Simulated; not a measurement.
# HfCo: relaxation and set-up runs, part 2 of 2

Aim: relax HfCo, then run the references that a scan would need.

DFT PBE, scalar-relativistic, plane waves, PAW. The steps go on from the part before.

## 6. Reference cell: the relaxed cell repeated 3 times

Input file input.yaml:

```yaml
crystal:
  lattice:
    - [0.0, -3.1684422969, 0.0]
    - [0.0, 0.0, -3.1684422969]
    - [9.5053268907, 0.0, 0.0]
  atoms:
    - { symbol: Hf, position: [0.5, 0.5, 0.1666666667] }
    - { symbol: Hf, position: [0.5, 0.5, 0.5] }
    - { symbol: Hf, position: [0.5, 0.5, 0.8333333333] }
    - { symbol: Co, position: [0.0, 0.0, 0.3333333333], spin: 1.17 }
    - { symbol: Co, position: [0.0, 0.0, 0.6666666667], spin: 1.17 }
    - { symbol: Co, position: [0.0, 0.0, 0.0], spin: 1.17 }
basis:
  ecutwfc: 520.0
kpoints:
  mp_grid: { grid: [14, 14, 5] }
hamiltonian:
  xc: pbe
scf:
  occupations: { method: gaussian, width: 0.15 }
output:
  forces: true
  stress: true
  eigenvalues: true
  populations: true
  write_density: true
  write_potential: true
  elf: true
  volumetric_format: npy
magnetization:
  spin_polarized: true
```

Launch:

```sh
dft run input.yaml --threads 4 --pin off --max-ram 8192MiB --backend cpu --events-out ev --progress --plain --runs-dir out
```

The program printed:

```text
Warning: RAYON_NUM_THREADS=4 ignored (pool sized by the plan → 4); use --threads N
Engine: dft, x86_64-unknown-linux-gnu
Pseudopotentials: kind: paw
Pseudopotential: Hf, paw, valence charge 26, recommended cutoff 420 eV (normal), Hf.paw
Pseudopotential: Co, paw, valence charge 17, recommended cutoff 420 eV (normal), Co.paw
Functional definition: PBE
  parameter kappa = 0.804
  parameter beta = 0.06672455060314922
  exchange = pbe_x(kappa = kappa, mu = beta*pi^2/3)
  correlation = pbe_c(beta = beta)
Crystal: 6 atoms, lattice volume = 95.424 Å³
Basis set: ecut = 520 eV, 2551 PW (Γ), exchange–correlation on 48×48×144 points (8 copies of the dense FFT grid, shifted against one another)
Bands: 80, of which v1, the nominal top of the filled ones, is band 65 counted from 1 (64 counted from 0)
Symmetry: 48 space group operations
Space group: Pm-3m (ITA 221), of the structure as read, at distance tolerance 4.6e-5 Å
Magnetic group: BNS 221.92 (UNI 1594), of the structure as read, at distance tolerance 4.6e-5 Å
k-points: 108 of 980
Non-local potential: Hf, projectors of the file, l = 0: 3, l = 1: 2, l = 2: 2, l = 3: 3
Non-local potential: Co, projectors of the file, l = 0: 3, l = 1: 2, l = 2: 3, l = 3: 1
PAW form: soft (Blöchl's): semilocal exchange-correlation on the pseudo side does not see the compensation charge
PAW one-centre angular grid: Hf, 590 points (default); XC on 64 Gauss nodes
PAW one-centre angular grid: Co, 590 points (default); XC on 64 Gauss nodes
Initial density: superposition of atomic densities (chi_scale 0.1, normalization cell)
Starting moments: Σ|m| = 3.51 μB on 3 of 6 sites
Initial wavefunctions: pseudopotential atomic-orbital guess
Functional: x = pbe(κ = 0.804, μ = 0.2195149727645171), c = pbe(β = 0.06672455060314922)
iter 1 solved again at ethr=2.11e-3 eV; its pass at ethr=3.10e-3 eV (dr2=2.73e0 eV) is discarded
SCF iter   1: F=—  HF=-62542.748074 eV  |F-HF|=—  |Δ(HF+E_count)|=         —  Δρ=4.18e-2 (↑2.70e-2 ↓4.18e-2)  dr2=2.74e0  dr2_m=1.85e-1  M=2.874 μB ∫|m|=3.701 μB  β_m=0.30  ethr=2.11e-3  ⟨swp⟩=1.2  Hψ=70585  notcnv=0
Mixer restart at iter 1: flushing history
preconditioner: auto → Kerker (q_TF=auto, 2.869 Å⁻¹)  [metal: Δε(μ)=0.012 eV  Ē_g=13.896 eV  σ=0.150 eV  W_gap=0.04  n_scr=40 (ndim 8)  ℏωp=37.8 eV  f_vac=0.000  D(μ)=2.66/eV (n_scr^D=18)]
spin=Collinear: Kerker preconditioning applied to the charge; magnetization (m = ρ↑ − ρ↓) channel mixes plain (no charge-response kernel on spin).
SCF iter   2: F=—  HF=-62542.542285 eV  |F-HF|=—  |Δ(HF+E_count)|=   2.06e-1  Δρ=2.64e-2 (↑1.80e-2 ↓2.64e-2)  dr2=2.19e0  dr2_m=8.98e-2  M=2.801 μB ∫|m|=3.609 μB  β_m=0.42  ethr=2.11e-3  ⟨swp⟩=2.1  Hψ=22309  notcnv=0  defer=2
SCF iter   3: F=—  HF=-62543.917756 eV  |F-HF|=—  |Δ(HF+E_count)|=    1.38e0  Δρ=2.25e-2 (↑1.52e-2 ↓2.25e-2)  dr2=2.03e0  dr2_m=4.19e-2  M=2.697 μB ∫|m|=3.480 μB  β_m=0.46  ethr=1.69e-3  ⟨swp⟩=2.0  Hψ=21501  notcnv=0  defer=1246
SCF iter   4: F=—  HF=-62544.871245 eV  |F-HF|=—  |Δ(HF+E_count)|=   9.53e-1  Δρ=1.28e-2 (↑7.99e-3 ↓1.28e-2)  dr2=7.11e-1  dr2_m=1.51e-2  M=2.534 μB ∫|m|=3.279 μB  β_m=0.67  ethr=1.58e-3  ⟨swp⟩=2.3  Hψ=23703  notcnv=0  defer=1310
SCF iter   5: F=—  HF=-62544.806980 eV  |F-HF|=—  |Δ(HF+E_count)|=   6.43e-2  Δρ=1.21e-2 (↑6.33e-3 ↓1.21e-2)  dr2=1.61e-1  dr2_m=8.43e-3  M=2.529 μB ∫|m|=3.264 μB  β_m=0.71  ethr=5.51e-4  ⟨swp⟩=2.1  Hψ=30659  notcnv=0  defer=1276
SCF iter   6: F=—  HF=-62544.837926 eV  |F-HF|=—  |Δ(HF+E_count)|=   3.09e-2  Δρ=1.49e-2 (↑6.43e-3 ↓1.49e-2)  dr2=2.79e-1  dr2_m=1.70e-2  M=2.618 μB ∫|m|=3.385 μB  β_m=0.86  ethr=1.24e-4  ⟨swp⟩=2.0  Hψ=22276  notcnv=0  defer=1251
SCF iter   7: F=—  HF=-62544.869365 eV  |F-HF|=—  |Δ(HF+E_count)|=   3.14e-2  Δρ=2.74e-3 (↑4.90e-4 ↓2.74e-3)  dr2=3.81e-3  dr2_m=2.12e-3  M=2.658 μB ∫|m|=3.471 μB  β_m=0.93  ethr=1.24e-4  ⟨swp⟩=2.0  Hψ=23497  notcnv=0  defer=1256
SCF iter   8: F=—  HF=-62544.873023 eV  |F-HF|=—  |Δ(HF+E_count)|=   3.66e-3  Δρ=9.52e-4 (↑5.39e-4 ↓9.52e-4)  dr2=2.58e-4  dr2_m=4.68e-4  M=2.687 μB ∫|m|=3.539 μB  β_m=0.96  ethr=2.96e-6  ⟨swp⟩=2.1  Hψ=33616  notcnv=0  defer=1159
SCF iter   9: F=—  HF=-62544.873135 eV  |F-HF|=—  |Δ(HF+E_count)|=   1.12e-4  Δρ=7.31e-4 (↑7.60e-5 ↓7.31e-4)  dr2=3.94e-4  dr2_m=1.06e-4  M=2.694 μB ∫|m|=3.563 μB  β_m=0.98  ethr=2.00e-7  ⟨swp⟩=2.0  Hψ=28588  notcnv=0  defer=1159
SCF iter  10: F=—  HF=-62544.873121 eV  |F-HF|=—  |Δ(HF+E_count)|=   1.46e-5  Δρ=3.26e-4 (↑3.61e-5 ↓3.26e-4)  dr2=7.59e-5  dr2_m=2.31e-5  M=2.697 μB ∫|m|=3.576 μB  β_m=0.93  ethr=2.00e-7  ⟨swp⟩=2.1  Hψ=30955  notcnv=0  defer=1159
SCF iter  11: F=—  HF=-62544.873121 eV  |F-HF|=—  |Δ(HF+E_count)|=   5.37e-7  Δρ=6.99e-5 (↑8.97e-6 ↓6.99e-5)  dr2=3.27e-6  dr2_m=1.07e-6  M=2.696 μB ∫|m|=3.573 μB  β_m=0.96  ethr=5.89e-8  ⟨swp⟩=1.9  Hψ=19846  notcnv=0  defer=1159
SCF iter  12: F=—  HF=-62544.873121 eV  |F-HF|=—  |Δ(HF+E_count)|=   1.60e-7  Δρ=5.65e-6 (↑1.29e-6 ↓5.65e-6)  dr2=1.73e-8  dr2_m=7.61e-9  M=2.696 μB ∫|m|=3.572 μB  β_m=0.92  ethr=2.53e-9  ⟨swp⟩=2.0  Hψ=27345  notcnv=0  defer=1159
SCF iter  13: F=-62544.873121 eV  HF=-62544.873121 eV  |F-HF|=6.83e-8  |Δ(HF+E_count)|=   8.15e-9  Δρ=6.43e-6 (↑3.57e-6 ↓6.43e-6)  dr2=7.64e-8  dr2_m=2.05e-9  M=2.696 μB ∫|m|=3.572 μB  ethr=1.34e-11  ⟨swp⟩=11.9  Hψ=118741  notcnv=0
SCF 1 converged in 13 iterations: F = -62544.873121 eV  dr2 = 7.64e-8
SCF converged after 13 iterations
Magnetization: 2.6959 μB (65.8480 up, 63.1520 down)
Absolute magnetization: 3.5734 μB (∫|ρ↑−ρ↓|, with the PAW one-centre terms)
Spin contamination: 0.2344 ħ² per cell (⟨S²⟩ above its minimum at these occupations)
Per-site moments (μB) at R_I (Å): [(-0.05444659554298019, 1.1318800018104633), (-0.054446595542980224, 1.131880001810463), (-0.05444659554298026, 1.1318800018104633), (1.0408711224009946, 1.1318800018104633), (1.040871122400994, 1.131880001810463), (1.0408711224009946, 1.1318800018104633)]
Free energy (F): -62544.873121 eV
Harris-Foulkes:  -62544.873121 eV  (|F-HF|=6.83e-8)
Internal energy: -62544.828650 eV  (E = F + TS)
E sigma→0 (E₀):  -62544.850886 eV
Entropy (-TS):   -0.044471 eV (-7.412 meV/atom)
Fermi energy:    20.546694 eV
--- Per-component energies (eV) ---
  E_band       = -490.059103
  E_kinetic    = 2640.413404
  E_local      = -23077.508871  (includes V_loc(G=0)·N_el)
  E_nonlocal   = -2367.922191
  E_hartree    = 10472.458990
  E_xc         = -1379.584157
  E_vxc        = -1416.971773  (∫ρ·V_xc dr)
  E_paw        = -25334.930597  (= ΣΔE_a)
  E_vpaw       = 2787.039266  (= ΣTr[D̂ρ^β])
  E_aug_tail   = 0.000094  (compensation charges beyond the density's cutoff)
  E_ewald      = -23497.755323
  E_smearing   = -0.044471  (= −TS)
  E_closure    = 0.000000  (closes the sum)
  Σ components = -62544.873121   (vs F -62544.873121, Δ=0.00e0)
--- Forces (eV/Å), atoms counted from 1 ---
  atom   1  Hf    -0.00000000     0.00000000    -0.00000000
  atom   2  Hf     0.00000000    -0.00000000    -0.00000000
  atom   3  Hf    -0.00000000     0.00000000     0.00000000
  atom   4  Co     0.00000000     0.00000000     0.00000000
  atom   5  Co     0.00000000    -0.00000000    -0.00000000
  atom   6  Co     0.00000000     0.00000000     0.00000000
  max |Σ_I F_I| component: 2.83e-29 eV/Å
--- Stress (GPa, compression-positive) ---
        0.048300      -0.000000       0.000000
       -0.000000      -0.081149       0.000000
       -0.000000      -0.000000      -0.081149
  P = ⅓ Tr σ = -0.0380 GPa (-0.380 kbar)
--- Band table (eV; the first three rows and the last of 216) ---
  k-point 0 ↑: bands = ["-75.0953", "-75.0949", "-75.0949", "-41.3940", "-41.3804", "-41.3804", "-38.3717", "-38.3717", "-38.3671", "-38.3671", "-38.3664", "-38.3664", "-38.3664", "-38.3664", "-38.3663", "-10.2250", "-10.2250", "-9.8804", "-9.8804", "-9.8798", "-9.8538", "-9.8538", "-9.8538", "-9.8538", "8.6343", "8.6343", "8.6394", "8.6394", "8.6548", "8.6548", "8.6548", "8.6589", "8.6589", "8.6589", "8.6589", "8.6678", "8.6678", "8.6682", "8.6715", "8.6715", "8.6810", "8.6844", "8.6844", "8.6844", "8.6844", "12.3500", "14.4097", "14.4097", "16.4099", "16.4106", "17.0341", "17.0341", "17.1958", "17.1958", "18.6357", "18.6357", "18.6357", "18.6357", "18.6813", "18.6813", "18.6814", "18.8977", "18.8977", "20.3829", "20.3829", "20.4953", "20.4953", "21.2164", "21.2171", "22.5963", "22.5963", "22.5963", "22.5963", "25.4300", "25.4300", "25.7151", "25.7155", "25.7155", "26.3322", "26.3322"]
  k-point 1 ↑: bands = ["-75.0952", "-75.0950", "-75.0948", "-41.3932", "-41.3839", "-41.3775", "-38.3729", "-38.3703", "-38.3671", "-38.3671", "-38.3666", "-38.3666", "-38.3666", "-38.3662", "-38.3662", "-10.2936", "-10.1360", "-9.9002", "-9.8789", "-9.8789", "-9.8608", "-9.8608", "-9.8482", "-9.8482", "8.6279", "8.6363", "8.6426", "8.6434", "8.6539", "8.6554", "8.6554", "8.6587", "8.6587", "8.6588", "8.6588", "8.6661", "8.6683", "8.6683", "8.6696", "8.6740", "8.6790", "8.6790", "8.6805", "8.6888", "8.6888", "12.4440", "13.7347", "15.1283", "16.4469", "16.4569", "16.9348", "16.9499", "16.9722", "17.4234", "18.6357", "18.6357", "18.6412", "18.6412", "18.6771", "18.6771", "18.6934", "18.8388", "18.9446", "19.9727", "20.1404", "20.6453", "20.9652", "21.1777", "21.2343", "22.2162", "22.2162", "23.1398", "23.1398", "25.3326", "25.3326", "25.3685", "25.5073", "25.6992", "26.2069", "26.7717"]
  k-point 2 ↑: bands = ["-75.0952", "-75.0951", "-75.0947", "-41.3910", "-41.3877", "-41.3760", "-38.3735", "-38.3688", "-38.3675", "-38.3669", "-38.3669", "-38.3668", "-38.3668", "-38.3661", "-38.3661", "-10.3308", "-10.0414", "-9.9577", "-9.8745", "-9.8745", "-9.8682", "-9.8682", "-9.8452", "-9.8452", "8.6245", "8.6346", "8.6476", "8.6514", "8.6518", "8.6568", "8.6568", "8.6581", "8.6581", "8.6588", "8.6588", "8.6602", "8.6685", "8.6702", "8.6702", "8.6739", "8.6739", "8.6766", "8.6789", "8.6913", "8.6913", "12.7197", "13.1591", "15.7596", "16.5555", "16.5846", "16.7179", "16.7280", "16.7614", "17.5682", "18.6376", "18.6376", "18.6524", "18.6524", "18.6660", "18.6660", "18.7275", "18.7787", "18.9707", "19.6402", "19.9866", "20.8814", "21.0638", "21.2117", "21.2605", "22.0202", "22.0202", "23.8180", "23.8180", "24.5851", "24.5851", "25.3343", "25.5864", "25.6540", "26.5486", "27.1766"]
  k-point 107 ↓: bands = ["-73.8879", "-73.8878", "-73.8875", "-41.3753", "-41.3716", "-41.3585", "-37.1971", "-37.1971", "-37.1968", "-37.1968", "-37.1959", "-37.1959", "-37.1956", "-37.1883", "-37.1862", "-10.2995", "-10.2995", "-10.2914", "-10.2914", "-10.2623", "-10.2623", "-10.2559", "-9.9861", "-9.9084", "8.6251", "8.6251", "8.6289", "8.6289", "8.6392", "8.6392", "8.6403", "8.6455", "8.6568", "8.6600", "8.6625", "8.6625", "8.6648", "8.6648", "8.6672", "8.6758", "8.6776", "8.6776", "8.6780", "8.6815", "8.6825", "16.2353", "16.5329", "17.0302", "17.4158", "18.0299", "18.0745", "18.0745", "18.2807", "18.2807", "18.3309", "18.3309", "18.6104", "18.6442", "18.6442", "19.9639", "19.9639", "20.5036", "20.5036", "20.5440", "20.5494", "20.5687", "20.5806", "20.7895", "20.7930", "22.5011", "22.9261", "25.3971", "25.4948", "25.4948", "26.1878", "26.1878", "26.9109", "27.0438", "27.0806", "27.2154"]
--- Löwdin populations: 6 sites ---
  site symbol       q [e]    m [muB]
     0     Hf     26.0220    -0.0886
     1     Hf     26.0220    -0.0886
     2     Hf     26.0220    -0.0886
     3     Co     16.6980     1.0208
     4     Co     16.6980     1.0208
     5     Co     16.6980     1.0208
  spilling = 0.006512 (of n_electrons = 129.000000)
```

Wall time 3.1 min (4 threads of Intel Xeon at 2.50GHz (Skylake/Cascade Lake), shared host); peak memory 1.7 GiB.

Site by site:

| atom | moment in the atom's sphere (μB) | Löwdin electrons |
| --- | --- | --- |
| Hf1 | -0.05 | 26.02 |
| Hf2 | -0.05 | 26.02 |
| Hf3 | -0.05 | 26.02 |
| Co4 | 1.04 | 16.70 |
| Co5 | 1.04 | 16.70 |
| Co6 | 1.04 | 16.70 |

The Löwdin counts miss 0.84 of the 129 electrons, which the atomic orbitals do not span, so they are no charges.

Density in a lattice plane of the grid's cell (edges 3.17 and 9.51 Å, at 0.000 of the third edge), which holds Co.

Ten even steps from '0' (0.18 e/Å³) to '9' (56.94 e/Å³):
```
10000000
00000000
00000000
00000000
00000000
41000001
71000001
00000000
00000000
00000000
00000000
00000000
71000001
41000001
00000000
00000000
00000000
00000000
10000000
92000002
```
Columns run along the first of these edges and rows up along the second, over one cell in 8 and 20 even steps from the bottom left corner. Atoms in the plane (fractional): Co at (0.00, 0.33), Co at (0.00, 0.67), Co at (0.00, 0.00).

ELF in the same plane.

Values, 12 rows by 6 columns:
```
0.15 0.18 0.38 0.45 0.38 0.18
0.48 0.49 0.34 0.20 0.34 0.49
0.15 0.18 0.38 0.45 0.38 0.18
0.98 0.52 0.16 0.48 0.16 0.52
0.15 0.18 0.38 0.45 0.38 0.18
0.48 0.49 0.34 0.20 0.34 0.49
0.15 0.18 0.38 0.45 0.38 0.18
0.98 0.52 0.16 0.48 0.16 0.52
0.15 0.18 0.38 0.45 0.38 0.18
0.48 0.49 0.34 0.20 0.34 0.49
0.15 0.18 0.38 0.45 0.38 0.18
0.98 0.52 0.16 0.48 0.16 0.52
```
Columns run along the first of these edges and rows up along the second, over one cell in 6 and 12 even steps from the bottom left corner. Atoms in the plane (fractional): Co at (0.00, 0.33), Co at (0.00, 0.67), Co at (0.00, 0.00).

Both are smooth fields of the valence electrons: close to the nuclei they are not physical.

Spin density (up less down) in a lattice plane of the grid's cell (edges 3.17 and 9.51 Å, at 0.000 of the third edge), which holds Co.

Ten even steps from ' ' (-0.01 e/Å³) to '@' (4.32 e/Å³):
```
::              
                
                
                
                
==              
##..          ..
..              
                
                
                
..              
##..          ..
==              
                
                
                
                
::              
@@::          ::
```
Columns run along the first of these edges and rows up along the second, over one cell in 8 and 20 even steps from the bottom left corner. Atoms in the plane (fractional): Co at (0.00, 0.33), Co at (0.00, 0.67), Co at (0.00, 0.00).

Maxima of ELF outside the ion cores: 0.49 on the Co–Co line, 1.6 Å from Co.

## 7. Outcome

What follows sums up all 2 parts. Changes of volume or cell count from the first structure of part 1.

| quantity | value |
| --- | --- |
| relaxed cell | a = 3.168 Å, b = 3.168 Å, c = 3.168 Å, α = 90.00°, β = 90.00°, γ = 90.00° |
| space group (0.01 Å) | Pm-3m (No. 221) |
| volume | 15.90 Å³/atom |
| total moment | 0.92 μB/cell |
| gap on the mesh | none (metal) |
| step 4, run with ecutrho_ratio 0 (against step 3) | refused |

What this shows: The volume hardly moved (+0.4 %). Spin-orbit coupling is left out for Hf.
